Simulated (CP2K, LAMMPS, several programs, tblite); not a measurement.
Energy against volume for Cd4TeSe3 (Pmm2) from a database structure, at fixed shape and fractional coordinates, computed by several methods (PBE and r2SCAN, where shown, with plane waves in the unnamed code); the cell shown is that of r2SCAN. With free coordinates or axes held, a curve is too stiff, and on another method's shape its minimum isn't the method's own volume. The symmetry is Pmm2 (No. 25, orthorhombic); a = 4.417 Å, b = 8.833 Å, c = 6.222 Å in the conventional setting, 30.35 Å³ an atom. Around Cd lie 3 Se at 2.65–2.67 Å and 1 Te at 2.82 Å; around Cd lie 4 Se at 2.67 Å; around Cd lie 2 Se at 2.67 Å and 2 Te at 2.81 Å; around Te lie 4 Cd at 2.81–2.82 Å; around Se lie 4 Cd at 2.67 Å; around Se lie 4 Cd at 2.65–2.67 Å. Calculated for a static, non-magnetic cell. Energies count from each curve's lowest point; fits are third-order Birch-Murnaghan.

```
Cd Te Se
1.0
     4.41716    0.00000    0.00000
     0.00000    8.83302    0.00000
     0.00000    0.00000    6.22220
Cd Te Se
4 1 3
Direct
  0.00000 0.23834 0.00903
  0.50000 0.00000 0.50895
  0.00000 0.76166 0.00903
  0.50000 0.50000 0.47243
  0.00000 0.50000 0.75062
  0.50000 0.24177 0.25027
  0.00000 0.00000 0.74940
  0.50000 0.75823 0.25027
```

Q: GFN1-xTB (tblite), on the shape of the cell shown, as a cluster of 32 atoms at the zone centre, gives
```tsv
V (Å³/atom)	E (meV/atom)
26.705	182.18
28.526	78.25
30.346	21.84
32.167	0.00
33.988	3.92
```
This method gives a far smaller gap than DFT, or none.
What equilibrium volume and bulk modulus follow?

A: V₀ = 32.74 Å³ an atom and B₀ = 37 GPa.

Q: CdTeSe.bop.table (LAMMPS), on the shape of its own relaxed cell, gives
```csv
V (Å³/atom),E (meV/atom)
27.300,16.14
28.171,3.85
29.043,0.00
29.914,3.80
30.785,14.33
```
What equilibrium volume and bulk modulus follow?

A: V₀ = 29.03 Å³ an atom and B₀ = 47 GPa.

PBE/SZV (CP2K), on the shape of the cell shown:

| V (Å³/atom) | E (meV/atom) |
| --- | --- |
| 26.705 | 226.09 |
| 28.526 | 98.71 |
| 30.346 | 28.52 |
| 32.167 | 0.00 |
| 33.988 | 1.67 |

V₀ = 32.93 Å³ an atom and B₀ = 42 GPa.

GFN2-xTB (tblite), on the shape of the cell shown, as a cluster of 32 atoms at the zone centre:

| V (Å³/atom) | E (meV/atom) |
| --- | --- |
| 26.705 | 143.35 |
| 28.526 | 66.29 |
| 30.346 | 22.63 |
| 32.167 | 2.64 |
| 33.988 | 0.00 |

The lowest point is an end point, so the minimum isn't bracketed.

CdTeZnSeHgS0.sw (LAMMPS), on the shape of its own relaxed cell:
```
V (Å³/atom)  E (meV/atom)
     27.410         17.80
     28.285          4.27
     29.160          0.00
     30.035          3.96
     30.910         15.26
```
V₀ = 29.16 Å³ an atom and B₀ = 50 GPa.

Spin-orbit coupling is left out, which matters wherever the heavy atoms make up the band edges.

Wall-clock times: PBE single point in CP2K (5 runs, 8 atoms), 6.5 to 7.2 s each on 2 threads. They ran on Arm Neoverse V1. The times give a sense of scale. The hosts were shared, so the times are rough.
